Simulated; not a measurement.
Geometry optimisation, DFT LDA, scalar-relativistic, plane waves, PAW.

input.yaml

```yaml
crystal:
  lattice:
    - [0.0, 4.355, 4.355]
    - [4.355, 0.0, 4.355]
    - [4.355, 4.355, 0.0]
  atoms:
    - { symbol: Mg, position: [0.0, 0.0, 0.0] }
    - { symbol: O, position: [0.25, 0.25, 0.25] }
    - { symbol: Mg, position: [0.0, 0.0, 0.5] }
    - { symbol: O, position: [0.25, 0.25, 0.75] }
    - { symbol: Mg, position: [0.0, 0.5, 0.0] }
    - { symbol: O, position: [0.25, 0.75, 0.25] }
    - { symbol: Mg, position: [0.0, 0.5, 0.5] }
    - { symbol: O, position: [0.25, 0.75, 0.75] }
    - { symbol: Mg, position: [0.5, 0.0, 0.0] }
    - { symbol: O, position: [0.75, 0.25, 0.25] }
    - { symbol: Mg, position: [0.5, 0.0, 0.5] }
    - { symbol: O, position: [0.75, 0.25, 0.75] }
    - { symbol: Mg, position: [0.5, 0.5, 0.0] }
    - { symbol: O, position: [0.75, 0.75, 0.25] }
    - { symbol: Mg, position: [0.5, 0.5, 0.5] }
    - { symbol: O, position: [0.75, 0.75, 0.75] }
    - { symbol: Li, position: [0.12041611, 0.63771827, 1.11782471] }
total_charge: 1
basis:
  ecutwfc: 420.0
kpoints:
  mp_grid: { grid: [2, 2, 2] }
hamiltonian:
  xc: lda
  pseudopotentials: { kind: paw, paw: { folder: soft_1 } }
scf:
  occupations: { method: gaussian, width: 0.02 }
  lower_state_search: "off"
relax:
  f_tol: 0.03
  max_steps: 60
  adjacent_minimum: "off"
```

Run as:

```bash
$ dft run input.yaml --threads 1 --pin off --max-ram 3072MiB --backend cpu --events-out ev --progress --plain --runs-dir out
```

Problem. Where does it end, and by what steps?

Solution. The run converged. The force dipped under the threshold on the way, but the program's further checks kept it going. Limits of this set-up: coarse k mesh, PAW files made for another functional, a small cell, in which the defect meets its images, charged cell in a uniform background, uncorrected. After 5 steps the energy has fallen by 1.749 eV; Mg1 moved furthest, 0.19 Å.

```
step  energy less start (eV)  largest force component (eV/Å)  accepted
   0                  0.0000                           2.874       yes
   1                 -1.2669                           1.579       yes
   2                 -1.6957                           0.321       yes
   3                 -1.7400                           0.148       yes
   4                 -1.7486                           0.018       yes
   5                 -1.7486                           0.018       yes
```

```xyz
17
Lattice="0.0000 4.3550 4.3550 4.3550 0.0000 4.3550 4.3550 4.3550 0.0000" Properties=species:S:1:pos:R:3
Mg 0.107 -0.109 0.108
O 2.207 2.146 2.208
Mg 2.177 2.177 0.004
O 4.365 4.344 2.171
Mg 2.073 -0.108 2.074
O 4.328 2.146 4.329
Mg 4.462 2.280 2.074
O 6.562 4.380 4.329
Mg 0.003 2.177 2.178
O 2.170 4.344 4.366
Mg 2.177 4.350 2.178
O 4.365 6.538 4.366
Mg 2.074 2.280 4.462
O 4.328 4.380 6.563
Mg 4.358 4.350 4.359
O 6.525 6.538 6.526
Li 7.623 5.441 3.268
```

The run took 24 s on 1 thread of Arm Neoverse V1, with other jobs on the host, peak memory 0.42 GiB.
